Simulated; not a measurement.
# C₂H₅BO₂: one molecule under many settings

Aim: run C₂H₅BO₂ under a spread of inputs, and see what each costs and gives.

The runs use an electronic-structure code, Gaussian basis; the settings change from run to run.

### Step 1. The relaxed structure

The geometry comes from an earlier relaxation with PBE0-D4 in a triple-zeta def2 set; it is a stationary point, not always the lowest conformer.

SMILES `CB(O)C=O`, 10 atoms, charge 0, spin multiplicity 1.

Atoms are counted from 1 here; the program's logs count them from 0.

Bond lengths: C1–B2 1.555 Å, C1–H6 1.096 Å, C1–H7 1.090 Å, C1–H8 1.097 Å, B2–O3 1.344 Å, B2–C4 1.621 Å, O3–H9 0.971 Å, C4–O5 1.213 Å, C4–H10 1.113 Å. Angles: B2–C1–H6 110.7°, B2–C1–H7 113.2°, B2–C1–H8 110.1°, H6–C1–H7 108.7°, H6–C1–H8 105.3°, H7–C1–H8 108.4°, C1–B2–O3 122.8°, C1–B2–C4 124.0°, O3–B2–C4 113.1°, B2–O3–H9 109.1°, B2–C4–O5 118.8°, B2–C4–H10 122.6°, O5–C4–H10 118.6°.

### Step 2. CCSD(T)/cc-pVDZ

Set apart from the defaults: high accuracy.

The input, in.yaml:

```yaml
crystal:
  periodic: [false, false, false]
  atoms:
    - {symbol: C, position_ang: [-1.016722, -0.608599, 0.801764]}
    - {symbol: B, position_ang: [0.291422, -0.165096, 0.086890]}
    - {symbol: O, position_ang: [1.484201, -0.734551, 0.330353]}
    - {symbol: C, position_ang: [0.363768, 1.014700, -1.023099]}
    - {symbol: O, position_ang: [1.435644, 1.280941, -1.523740]}
    - {symbol: H, position_ang: [-1.504856, 0.246299, 1.283373]}
    - {symbol: H, position_ang: [-0.855795, -1.386415, 1.548891]}
    - {symbol: H, position_ang: [-1.741002, -0.979503, 0.066484]}
    - {symbol: H, position_ang: [2.158911, -0.310151, -0.224337]}
    - {symbol: H, position_ang: [-0.532469, 1.591175, -1.343679]}
basis:
  gaussian: {orbitals: cc-pVDZ}
hamiltonian: {xc: {name: HF}}
correlation: {method: ccsd_t}
accuracy: high
```

Run with:

```bash
dft run in.yaml --threads 2 --pin off --events-out ev --progress --plain --max-ram 4352MiB
```

The program printed, shortened:

```text
Functional definition: HF
  name "HF"
  cite "Fock, Z. Phys. 61, 126 (1930) doi:10.1007/BF01340294"
  parent pbe
[...]
2245 factors; integrals over basis functions are off by at most 3.3e-9 eV
[...]
mean field -6887.89727235 eV, -253.1255559744 hartree, gradient 6.1e-8 eV, S^2 0.000000; 0 other end points of the search recorded, 0 dependent functions left out
5 core orbitals not correlated: weight in the atoms' cores, before any rotation towards them, 1.000 or more for the frozen orbitals, at most 0.000 for the correlated occupied ones
reference -6887.89727235 eV, -253.1255559744 hartree; 14, 14 occupied and 76, 76 virtual orbitals, 2245 factors
second order -19.58039428 eV of doubles, -0.00000000 eV of singles
cycle   1  -19.94867899 eV  change   -3.7e-1 eV  update   1.1e-1
[...]
cycle  25  -20.63153243 eV  change   9.9e-10 eV  update  9.1e-10
perturbative correction -0.61631030 eV, -0.0226489859 hartree
Total energy: -6909.14511509 eV, -253.9063997927 hartree
```

Run time: 20 s. Hardware: 2 threads of Arm Neoverse V2, shared host; peak memory 0.71 GiB.

T1 0.016.

### Step 3. PBE-QIDH/def2-mTZVPP

Options: atoms shaken by 0.03 Å.

The input, in.yaml:

```yaml
crystal:
  periodic: [false, false, false]
  atoms:
    - {symbol: C, position_ang: [-1.019781, -0.585263, 0.799676]}
    - {symbol: B, position_ang: [0.279566, -0.140257, 0.110731]}
    - {symbol: O, position_ang: [1.449525, -0.722027, 0.369446]}
    - {symbol: C, position_ang: [0.391697, 1.024197, -1.013572]}
    - {symbol: O, position_ang: [1.431559, 1.342015, -1.524717]}
    - {symbol: H, position_ang: [-1.482161, 0.236059, 1.244313]}
    - {symbol: H, position_ang: [-0.860522, -1.357683, 1.595707]}
    - {symbol: H, position_ang: [-1.714150, -1.002544, 0.056126]}
    - {symbol: H, position_ang: [2.121880, -0.260786, -0.186211]}
    - {symbol: H, position_ang: [-0.488019, 1.578854, -1.359548]}
basis:
  gaussian: {orbitals: def2-mTZVPP}
hamiltonian: {xc: {name: PBE-QIDH}}
```

Same command.

The program printed, shortened:

```text
Functional definition: PBE-QIDH
  name "PBE-QIDH"
  cite "Brémond, Sancho-García, Pérez-Jiménez & Adamo, J. Chem. Phys. 141, 031101 (2014) doi:10.1063/1.4890314"
  cite "Perdew, Burke & Ernzerhof, Phys. Rev. Lett. 77, 3865 (1996) doi:10.1103/PhysRevLett.77.3865"
[...]
1197 factors; integrals over basis functions are off by at most 1.1e-3 eV
[...]
mean field -6911.26268384 eV, -253.9842190090 hartree, gradient 5.7e-6 eV, S^2 0.000000; 0 other end points of the search recorded, 0 dependent functions left out
5 core orbitals not correlated: weight in the atoms' cores, before any rotation towards them, 1.000 or more for the frozen orbitals, at most 0.000 for the correlated occupied ones
reference -6911.26269456 eV, -253.9842194029 hartree; 14, 14 occupied and 111, 111 virtual orbitals, 1197 factors
second order -23.95440330 eV of doubles, -0.00000000 eV of singles
Total energy: -6919.24749566 eV, -254.2776554310 hartree
```

Wall time 3 s (2 threads of Arm Neoverse V2, shared host); peak memory 0.25 GiB.

### Step 4. PBE0-DH/6-31G

Options: density fitting with cc-pVTZ-jkfit, the search for lower states set to off.

The input, in.yaml:

```yaml
crystal:
  periodic: [false, false, false]
  atoms:
    - {symbol: C, position_ang: [-1.016722, -0.608599, 0.801764]}
    - {symbol: B, position_ang: [0.291422, -0.165096, 0.086890]}
    - {symbol: O, position_ang: [1.484201, -0.734551, 0.330353]}
    - {symbol: C, position_ang: [0.363768, 1.014700, -1.023099]}
    - {symbol: O, position_ang: [1.435644, 1.280941, -1.523740]}
    - {symbol: H, position_ang: [-1.504856, 0.246299, 1.283373]}
    - {symbol: H, position_ang: [-0.855795, -1.386415, 1.548891]}
    - {symbol: H, position_ang: [-1.741002, -0.979503, 0.066484]}
    - {symbol: H, position_ang: [2.158911, -0.310151, -0.224337]}
    - {symbol: H, position_ang: [-0.532469, 1.591175, -1.343679]}
basis:
  gaussian: {orbitals: 6-31G, fitting: {mean_field: cc-pVTZ-jkfit}}
hamiltonian: {xc: {name: PBE0-DH}}
scf: {lower_state_search: off}
```

Same command.

The program printed, shortened:

```text
Functional definition: PBE0-DH
  name "PBE0-DH"
  cite "Brémond & Adamo, J. Chem. Phys. 135, 024106 (2011) doi:10.1063/1.3604569"
  cite "Perdew, Burke & Ernzerhof, Phys. Rev. Lett. 77, 3865 (1996) doi:10.1103/PhysRevLett.77.3865"
[...]
545 factors; integrals over basis functions are off by at most 2.9e-3 eV
[...]
mean field -6912.77387240 eV, -254.0397541642 hartree, gradient 4.1e-6 eV, S^2 0.000000; 0 other end points of the search recorded, 0 dependent functions left out
5 core orbitals not correlated: weight in the atoms' cores, before any rotation towards them, 1.000 or more for the frozen orbitals, at most 0.000 for the correlated occupied ones
reference -6912.77388244 eV, -254.0397545332 hartree; 14, 14 occupied and 36, 36 virtual orbitals, 545 factors
second order -16.56103912 eV of doubles, -0.00000000 eV of singles
Total energy: -6914.84401233 eV, -254.1158304035 hartree
Checks for a lower state left out: stability, starts, cluster_reference, orbital_swaps, neighbouring_geometries, increment
```

Wall time 0.5 s (2 threads of Arm Neoverse V2, shared host).

### Step 5. B2GP-PLYP/6-31++G**

in.yaml: that of step 4 with these lines changed.

```diff
@@ -14,4 +14,4 @@
 basis:
-  gaussian: {orbitals: 6-31G, fitting: {mean_field: cc-pVTZ-jkfit}}
-hamiltonian: {xc: {name: PBE0-DH}}
-scf: {lower_state_search: off}
+  gaussian: {orbitals: "6-31++G**"}
+hamiltonian: {xc: {name: B2GP-PLYP}}
+output: {forces: true}
```

Same command.

The program printed, shortened:

```text
Functional definition: B2GP-PLYP
  name "B2GP-PLYP"
  cite "Karton, Tarnopolsky, Lamère, Schatz & Martin, J. Phys. Chem. A 112, 12868 (2008) doi:10.1021/jp801805p"
  cite "Becke, Phys. Rev. A 38, 3098 (1988) doi:10.1103/PhysRevA.38.3098"
  cite "Lee, Yang & Parr, Phys. Rev. B 37, 785 (1988) doi:10.1103/PhysRevB.37.785"
[...]
1117 factors; integrals over basis functions are off by at most 8.8e-4 eV
[...]
mean field -6910.79863572 eV, -253.9671655550 hartree, gradient 8.2e-6 eV, S^2 0.000000; 0 other end points of the search recorded, 0 dependent functions left out
5 core orbitals not correlated: weight in the atoms' cores, before any rotation towards them, 1.000 or more for the frozen orbitals, at most 0.000 for the correlated occupied ones
reference -6910.79879272 eV, -253.9671713250 hartree; 14, 14 occupied and 106, 106 virtual orbitals, 1117 factors
[...]
Atom 0 at    -1.016722    -0.608599     0.801764 Å, force    -0.236922    -0.027519     0.063414 eV/Å
Atom 1 at     0.291422    -0.165096     0.086890 Å, force    -0.151946     0.131669    -0.080162 eV/Å
Atom 2 at     1.484201    -0.734551     0.330353 Å, force     0.247976    -0.131939     0.064372 eV/Å
Atom 3 at     0.363768     1.014700    -1.023099 Å, force    -1.398532    -0.191484     0.509188 eV/Å
Atom 4 at     1.435644     1.280941    -1.523740 Å, force     1.244365     0.327477    -0.599473 eV/Å
Atom 5 at    -1.504856     0.246299     1.283373 Å, force     0.042573    -0.059915    -0.011044 eV/Å
Atom 6 at    -0.855795    -1.386415     1.548891 Å, force     0.003881     0.052330    -0.051402 eV/Å
Atom 7 at    -1.741002    -0.979503     0.066484 Å, force     0.053315     0.007127     0.052278 eV/Å
Atom 8 at     2.158911    -0.310151    -0.224337 Å, force     0.074229    -0.028563     0.009147 eV/Å
Atom 9 at    -0.532469     1.591175    -1.343679 Å, force     0.121060    -0.079184     0.043681 eV/Å
Dipole moment:    -0.366530     0.015922     0.068470 e Å
```

Run time: 8 s. Hardware: 2 threads of Arm Neoverse V2, shared host; peak memory 0.45 GiB.

Largest force 1.501 eV/Å, dipole 1.79 D.

### Step 6. RPA/x2c-TZVPPall

Options: high accuracy.

in.yaml: that of step 5 with these lines changed.

```diff
@@ -14,4 +14,5 @@
 basis:
-  gaussian: {orbitals: "6-31++G**"}
-hamiltonian: {xc: {name: B2GP-PLYP}}
-output: {forces: true}
+  gaussian: {orbitals: x2c-TZVPPall}
+hamiltonian: {xc: {name: HF}}
+correlation: {method: rpa}
+accuracy: high
```

Same command.

The program printed:

```text
Functional definition: HF
  name "HF"
  cite "Fock, Z. Phys. 61, 126 (1930) doi:10.1007/BF01340294"
  parent pbe
  exchange = exact_x
  correlation = 0
4003 factors; integrals over basis functions are off by at most 3.3e-8 eV
mean field evaluation 1: about -6889.2091 eV, gradient 4.8e1 eV
mean field evaluation 2: about -6889.3442 eV, gradient 4.8e1 eV
mean field evaluation 4: about -6893.9465 eV, gradient 5.1e0 eV
mean field evaluation 8: about -6894.0374 eV, gradient 5.0e-1 eV
mean field evaluation 16: about -6894.0391 eV, gradient 2.2e-7 eV
mean field -6894.03907828 eV, -253.3512631793 hartree, gradient 2.5e-8 eV, S^2 0.000000; 0 other end points of the search recorded, 0 dependent functions left out
5 core orbitals not correlated: weight in the atoms' cores, before any rotation towards them, 1.000 or more for the frozen orbitals, at most 0.000 for the correlated occupied ones
reference -6894.03907828 eV, -253.3512631793 hartree; 14, 14 occupied and 206, 206 virtual orbitals, 4003 factors
Total energy: -6922.61479101 eV, -254.4014012527 hartree
Relativity: scalar
```

Run time: 34 s. Hardware: 2 threads of Arm Neoverse V2, shared host; peak memory 1.8 GiB.

### Step 7. LC-wPBE/aug-pcseg-2

Options: unrestricted orbitals.

in.yaml: that of step 6 with these lines changed.

```diff
@@ -14,5 +14,5 @@
 basis:
-  gaussian: {orbitals: x2c-TZVPPall}
-hamiltonian: {xc: {name: HF}}
-correlation: {method: rpa}
-accuracy: high
+  gaussian: {orbitals: aug-pcseg-2}
+magnetization: {spin_polarized: true, initial_magnetization: 0}
+hamiltonian: {xc: {name: LC-wPBE}}
+output: {forces: true}
```

Same command.

The program printed, shortened:

```text
Functional definition: LC-wPBE
  name "LC-wPBE"
  cite "Vydrov & Scuseria, J. Chem. Phys. 125, 234109 (2006) doi:10.1063/1.2409292"
  cite "Heyd & Scuseria, J. Chem. Phys. 120, 7274 (2004) doi:10.1063/1.1668634"
  cite "Ernzerhof & Perdew, J. Chem. Phys. 109, 3313 (1998) doi:10.1063/1.476928"
  cite "Perdew, Burke & Ernzerhof, Phys. Rev. Lett. 77, 3865 (1996) doi:10.1103/PhysRevLett.77.3865"
  parent pbe
[...]
1299 factors; their error is unknown
802 factors; integrals over basis functions are off by at most 3.5e-5 eV
[...]
mean field -6925.48896362 eV, -254.5070251481 hartree, gradient 3.9e-5 eV, S^2 0.000000; 0 other end points of the search recorded, 0 dependent functions left out
[...]
reference -6925.48896363 eV, -254.5070251485 hartree; 19, 19 occupied and 326, 326 virtual orbitals, 1299 factors
Total energy: -6925.48896363 eV, -254.5070251485 hartree
Atom 0 at    -1.016722    -0.608599     0.801764 Å, force    -0.145988    -0.000100     0.021953 eV/Å
Atom 1 at     0.291422    -0.165096     0.086890 Å, force     0.038780    -0.055398     0.040223 eV/Å
Atom 2 at     1.484201    -0.734551     0.330353 Å, force     0.028449     0.113688    -0.110087 eV/Å
Atom 3 at     0.363768     1.014700    -1.023099 Å, force    -0.007248     0.084351    -0.075432 eV/Å
Atom 4 at     1.435644     1.280941    -1.523740 Å, force    -0.128477    -0.039548     0.065982 eV/Å
Atom 5 at    -1.504856     0.246299     1.283373 Å, force     0.062017    -0.073988    -0.038345 eV/Å
Atom 6 at    -0.855795    -1.386415     1.548891 Å, force     0.005635     0.064037    -0.065266 eV/Å
Atom 7 at    -1.741002    -0.979503     0.066484 Å, force     0.083133     0.030063     0.062060 eV/Å
Atom 8 at     2.158911    -0.310151    -0.224337 Å, force    -0.060482    -0.061059     0.071828 eV/Å
Atom 9 at    -0.532469     1.591175    -1.343679 Å, force     0.124182    -0.062047     0.027083 eV/Å
Dipole moment:    -0.388976     0.002986     0.085823 e Å
```

It took 36 s on 2 threads of Arm Neoverse V2, shared host; peak memory 1.9 GiB.

Largest force 0.161 eV/Å, dipole 1.91 D, ⟨S²⟩ 0.000.

### Step 8. B3LYP/pcseg-2

Set apart from the defaults: D4 dispersion.

in.yaml: that of step 7 with these lines changed.

```diff
@@ -14,5 +14,4 @@
 basis:
-  gaussian: {orbitals: aug-pcseg-2}
-magnetization: {spin_polarized: true, initial_magnetization: 0}
-hamiltonian: {xc: {name: LC-wPBE}}
+  gaussian: {orbitals: pcseg-2}
+hamiltonian: {xc: {name: B3LYP}, dispersion: d4}
 output: {forces: true}
```

The command is unchanged.

The program printed, shortened:

```text
Functional definition: B3LYP
  name "B3LYP"
  cite "Stephens, Devlin, Chabalowski & Frisch, J. Phys. Chem. 98, 11623 (1994) doi:10.1021/j100096a001"
  cite "Becke, Phys. Rev. A 38, 3098 (1988) doi:10.1103/PhysRevA.38.3098"
  cite "Lee, Yang & Parr, Phys. Rev. B 37, 785 (1988) doi:10.1103/PhysRevB.37.785"
  cite "Vosko, Wilk & Nusair, Can. J. Phys. 58, 1200 (1980) doi:10.1139/p80-159"
[...]
1066 factors; their error is unknown
[...]
mean field -6930.17072192 eV, -254.6790765920 hartree, gradient 1.6e-5 eV, S^2 0.000000; 0 other end points of the search recorded, 0 dependent functions left out
[...]
reference -6930.17099744 eV, -254.6790867172 hartree; 19, 19 occupied and 201, 201 virtual orbitals, 1066 factors
Total energy: -6930.42487750 eV, -254.6884166376 hartree
Atom 0 at    -1.016722    -0.608599     0.801764 Å, force    -0.070452    -0.009840     0.022026 eV/Å
Atom 1 at     0.291422    -0.165096     0.086890 Å, force    -0.059118    -0.009013     0.022065 eV/Å
Atom 2 at     1.484201    -0.734551     0.330353 Å, force     0.065081     0.003698    -0.016546 eV/Å
Atom 3 at     0.363768     1.014700    -1.023099 Å, force    -0.318786    -0.007794     0.083033 eV/Å
Atom 4 at     1.435644     1.280941    -1.523740 Å, force     0.263460     0.099682    -0.155485 eV/Å
Atom 5 at    -1.504856     0.246299     1.283373 Å, force     0.012549    -0.044290    -0.009930 eV/Å
Atom 6 at    -0.855795    -1.386415     1.548891 Å, force    -0.018654     0.038751    -0.035607 eV/Å
Atom 7 at    -1.741002    -0.979503     0.066484 Å, force     0.020247     0.009649     0.040861 eV/Å
Atom 8 at     2.158911    -0.310151    -0.224337 Å, force     0.060326    -0.048850     0.031337 eV/Å
Atom 9 at    -0.532469     1.591175    -1.343679 Å, force     0.045346    -0.031992     0.018246 eV/Å
Dipole moment:    -0.364545    -0.000302     0.083177 e Å
```

Wall time 4.6 s (2 threads of Arm Neoverse V2, shared host); peak memory 0.47 GiB.

Largest force 0.330 eV/Å, dipole 1.80 D.

### Step 9. r2SCANh/def2-TZVPD

Options: finite nuclei, D3(BJ) with three-body dispersion, the search for lower states set to light.

in.yaml: that of step 8 with these lines changed.

```diff
@@ -14,4 +14,5 @@
 basis:
-  gaussian: {orbitals: pcseg-2}
-hamiltonian: {xc: {name: B3LYP}, dispersion: d4}
+  gaussian: {orbitals: def2-TZVPD, nuclear_model: gaussian}
+hamiltonian: {xc: {name: r2SCANh}, dispersion: d3bjatm}
+scf: {lower_state_search: light}
 output: {forces: true}
```

Same command.

The program printed, shortened:

```text
Functional definition: r2SCANh
  name "r2SCANh"
  cite "Bursch, Neugebauer, Ehlert & Grimme, J. Chem. Phys. 156, 134105 (2022) doi:10.1063/5.0086040"
  cite "Furness, Kaplan, Ning, Perdew & Sun, J. Phys. Chem. Lett. 11, 8208 (2020) doi:10.1021/acs.jpclett.0c02405"
  cite "Furness, Kaplan, Ning, Perdew & Sun, J. Phys. Chem. Lett. 11, 9248 (2020) doi:10.1021/acs.jpclett.0c03077"
  parent r2scan
[...]
1136 factors; their error is unknown
[...]
mean field -6925.64221657 eV, -254.5126570901 hartree, gradient 4.6e-5 eV, S^2 0.000000; 0 other end points of the search recorded, 0 dependent functions left out
[...]
reference -6925.64223396 eV, -254.5126577292 hartree; 19, 19 occupied and 217, 217 virtual orbitals, 1136 factors
Total energy: -6925.68968735 eV, -254.5144016092 hartree
Atom 0 at    -1.016722    -0.608599     0.801764 Å, force     0.006126    -0.006181     0.005525 eV/Å
Atom 1 at     0.291422    -0.165096     0.086890 Å, force    -0.104277     0.004922     0.018331 eV/Å
Atom 2 at     1.484201    -0.734551     0.330353 Å, force     0.062097    -0.019445     0.005523 eV/Å
Atom 3 at     0.363768     1.014700    -1.023099 Å, force    -0.108048    -0.036819     0.059480 eV/Å
Atom 4 at     1.435644     1.280941    -1.523740 Å, force     0.105546     0.033281    -0.056462 eV/Å
Atom 5 at    -1.504856     0.246299     1.283373 Å, force     0.017068    -0.045610    -0.028553 eV/Å
Atom 6 at    -0.855795    -1.386415     1.548891 Å, force    -0.013787     0.040463    -0.040245 eV/Å
Atom 7 at    -1.741002    -0.979503     0.066484 Å, force     0.029430     0.026247     0.040899 eV/Å
Atom 8 at     2.158911    -0.310151    -0.224337 Å, force     0.008706    -0.007137     0.004972 eV/Å
Atom 9 at    -0.532469     1.591175    -1.343679 Å, force    -0.002860     0.010280    -0.009470 eV/Å
Dipole moment:    -0.361882    -0.007037     0.088644 e Å
```

Wall time 9.5 s (2 threads of Arm Neoverse V2, shared host); peak memory 0.59 GiB.

Largest force 0.129 eV/Å, dipole 1.79 D.

### Step 10. CCSD(T)/cc-pVDZ

This run has unrestricted orbitals, relativity set to none, correlated electrons set to outside_noble_gas.

in.yaml: that of step 9 with these lines changed.

```diff
@@ -14,5 +14,5 @@
 basis:
-  gaussian: {orbitals: def2-TZVPD, nuclear_model: gaussian}
-hamiltonian: {xc: {name: r2SCANh}, dispersion: d3bjatm}
-scf: {lower_state_search: light}
-output: {forces: true}
+  gaussian: {orbitals: cc-pVDZ}
+magnetization: {spin_polarized: true, initial_magnetization: 0}
+hamiltonian: {xc: {name: HF}, pseudopotentials: {relativity: none}}
+correlation: {method: ccsd_t, electrons: outside_noble_gas}
```

The command is unchanged.

The program printed, shortened:

```text
Functional definition: HF
  name "HF"
  cite "Fock, Z. Phys. 61, 126 (1930) doi:10.1007/BF01340294"
  parent pbe
[...]
866 factors; integrals over basis functions are off by at most 9.0e-4 eV
[...]
mean field -6887.89712496 eV, -253.1255505579 hartree, gradient 6.3e-6 eV, S^2 0.000000; 3 other end points of the search recorded, 0 dependent functions left out
determinant -6887.89712496 eV, -253.1255505579 hartree, with singles and doubles -6908.52883614 eV, -253.8837519591 hartree
determinant -6885.74913796 eV, -253.0466134915 hartree, with singles and doubles -6905.55708880 eV, -253.7745422586 hartree
5 core orbitals not correlated: weight in the atoms' cores, before any rotation towards them, 1.000 or more for the frozen orbitals, at most 0.000 for the correlated occupied ones
reference -6887.89712496 eV, -253.1255505579 hartree; 14, 14 occupied and 76, 76 virtual orbitals, 866 factors
second order -19.58033815 eV of doubles, -0.00000000 eV of singles
cycle   1  -20.63167895 eV  change    3.2e-5 eV  update   6.5e-4
[...]
cycle   6  -20.63155609 eV  change   -1.7e-5 eV  update   4.8e-6
perturbative correction -0.61630861 eV, -0.0226489238 hartree
Total energy: -6909.14498966 eV, -253.9063951835 hartree
```

Run time: 33 s. Hardware: 2 threads of Arm Neoverse V2, shared host; peak memory 0.82 GiB.

⟨S²⟩ 0.000, T1 0.016.

### Step 11. All runs side by side

| level | charge | multiplicity | geometry | functions | energy (eV) | time |
| --- | --- | --- | --- | --- | --- | --- |
| CCSD(T)/cc-pVDZ | 0 | 1 | relaxed | 95 | -6909.145 | 20 s |
| PBE-QIDH/def2-mTZVPP | 0 | 1 | shaken | 130 | -6919.247 | 3 s |
| PBE0-DH/6-31G | 0 | 1 | relaxed | 55 | -6914.844 | 0.5 s |
| B2GP-PLYP/6-31++G** | 0 | 1 | relaxed | 125 | -6919.031 | 8 s |
| RPA/x2c-TZVPPall | 0 | 1 | relaxed | 225 | -6922.615 | 34 s |
| LC-wPBE/aug-pcseg-2 | 0 | 1 | relaxed | 345 | -6925.489 | 36 s |
| B3LYP/pcseg-2 | 0 | 1 | relaxed | 220 | -6930.425 | 4.6 s |
| r2SCANh/def2-TZVPD | 0 | 1 | relaxed | 236 | -6925.690 | 9.5 s |
| CCSD(T)/cc-pVDZ | 0 | 1 | relaxed | 95 | -6909.145 | 33 s |

### Step 12. What came out

| quantity | value |
| --- | --- |
| runs | 9 |
| quickest | PBE0-DH/6-31G, 0.5 s |
| slowest | LC-wPBE/aug-pcseg-2, 36 s |
| spread of total energies, same state and geometry | 21.3 eV |
| dipole, same state and geometry | 1.79 to 1.91 D |

**Reading.** Run time spans a factor of 72, from PBE0-DH/6-31G to LC-wPBE/aug-pcseg-2. The jobs differ in tasks and options as well as level. Total energies at one charge and spin differ by 21 eV between levels, so only differences within one level mean anything. At the PBE0-D4/def2-TZVP geometry and in the same state, runs without warnings or point charges leave forces up to 1.50 eV/Å (B2GP-PLYP/6-31++G**). At that geometry and state the dipole changes by 7 % between the lowest and highest value.
